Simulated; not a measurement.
Program: an electronic-structure code.

Input:

```yaml
crystal:
  lattice:
    - [5.628126, 0.0, 0.0]
    - [-2.814063, 5.453058, 0.0]
    - [0.0, 0.0, 17.470194]
  atoms:
    - { symbol: Zn, position: [0.3333333, 0.0, 0.0572403] }
    - { symbol: Zn, position: [0.32708475, 0.50521213, 0.05305329] }
    - { symbol: O, position: [0.13163053, 0.67420458, 0.02922812] }
    - { symbol: O, position: [0.12205781, 0.16602638, 0.05184875] }
    - { symbol: Zn, position: [0.83617708, 0.02025786, 0.12073663] }
    - { symbol: Zn, position: [0.9035825, 0.55488964, 0.12400472] }
    - { symbol: O, position: [0.62589895, 0.66480571, 0.12127498] }
    - { symbol: O, position: [0.62618913, 0.19997737, 0.12546084] }
    - { symbol: Zn, position: [0.41238551, 0.06199375, 0.22310388] }
    - { symbol: Zn, position: [0.43616431, 0.60777386, 0.22309243] }
    - { symbol: O, position: [0.17444585, 0.72025959, 0.20685529] }
    - { symbol: O, position: [0.45087586, 0.34668697, 0.28376183] }
    - { symbol: Ti, position: [0.53355445, 1.38061164, 0.38458345] }
    - { symbol: Cl, position: [0.80929902, 0.99596283, 0.26387579] }
    - { symbol: Cl, position: [0.56914033, 1.71607406, 0.43832984] }
    - { symbol: Cl, position: [0.25000171, 1.05842733, 0.44756016] }
    - { symbol: Cl, position: [0.929775, 1.4068353, 0.39978842] }
basis:
  ecutwfc: 420.0
kpoints:
  mp_grid: { grid: [2, 2, 1] }
hamiltonian:
  xc: pbe
  dispersion: d3bj
  pseudopotentials: { kind: paw, paw: { folder: soft_1 } }
scf:
  occupations: { method: gaussian, width: 0.05 }
  lower_state_search: "off"
  max_iter: 68
neb:
  images: 7
  f_tol: 0.05
  initial_path: idpp
  max_iterations: 8
  spring: 1.0
  constraints: [{ sites: [0] }]
  final_atoms:
    - { symbol: Zn, position_ang: [0.33333333, 0.0, 0.05724035] }
    - { symbol: Zn, position_ang: [0.35425262, 0.50557554, 0.08297606] }
    - { symbol: O, position_ang: [0.14110109, 0.66216498, 0.05730942] }
    - { symbol: O, position_ang: [0.14230026, 0.18027261, 0.05309182] }
    - { symbol: Zn, position_ang: [0.88101878, 0.0228537, 0.1329003] }
    - { symbol: Zn, position_ang: [0.87398571, 0.53574538, 0.13639772] }
    - { symbol: O, position_ang: [0.64257812, 0.6822926, 0.14733296] }
    - { symbol: O, position_ang: [0.63770539, 0.17510199, 0.12819752] }
    - { symbol: Zn, position_ang: [0.41223354, 0.04487668, 0.21648927] }
    - { symbol: Zn, position_ang: [0.13207882, 0.41004916, 0.29311054] }
    - { symbol: O, position_ang: [0.12105053, 0.70574832, 0.2436337] }
    - { symbol: O, position_ang: [0.08380881, 0.1070861, 0.23885498] }
    - { symbol: Ti, position_ang: [-0.01536257, 0.84805791, 0.3174724] }
    - { symbol: Cl, position_ang: [-0.33704117, 0.28807103, 0.31138206] }
    - { symbol: Cl, position_ang: [0.13525073, 1.19627724, 0.40282885] }
    - { symbol: Cl, position_ang: [-0.44021566, 0.7487853, 0.33825224] }
    - { symbol: Cl, position_ang: [0.05480526, 0.68808157, 0.42746157] }
  order_check: true
```

Command:

```bash
$ dft run input.yaml --threads 2 --pin off --max-ram 5120MiB --backend cpu --events-out ev --progress --plain --runs-dir out
```

**Question.** What happens when this is run?

**Answer.** The program refused the input.

```
Error: 17 input errors — fix all and re-run
  1. invalid value for `neb.final_atoms`: atom 0 takes position alone, and under basis.gaussian position_ang alone
  2. invalid value for `neb.final_atoms`: atom 1 takes position alone, and under basis.gaussian position_ang alone
  3. invalid value for `neb.final_atoms`: atom 2 takes position alone, and under basis.gaussian position_ang alone
  4. invalid value for `neb.final_atoms`: atom 3 takes position alone, and under basis.gaussian position_ang alone
  5. invalid value for `neb.final_atoms`: atom 4 takes position alone, and under basis.gaussian position_ang alone
  6. invalid value for `neb.final_atoms`: atom 5 takes position alone, and under basis.gaussian position_ang alone
  7. invalid value for `neb.final_atoms`: atom 6 takes position alone, and under basis.gaussian position_ang alone
[...]
 15. invalid value for `neb.final_atoms`: atom 14 takes position alone, and under basis.gaussian position_ang alone
 16. invalid value for `neb.final_atoms`: atom 15 takes position alone, and under basis.gaussian position_ang alone
 17. invalid value for `neb.final_atoms`: atom 16 takes position alone, and under basis.gaussian position_ang alone
```

Run time: the PBE-D3(BJ) path search behind this (17 atoms in its input) lasted 0.03 s of wall time on 2 threads of Intel Xeon 6975P-C (Granite Rapids). The host was shared, and the program was a development build.
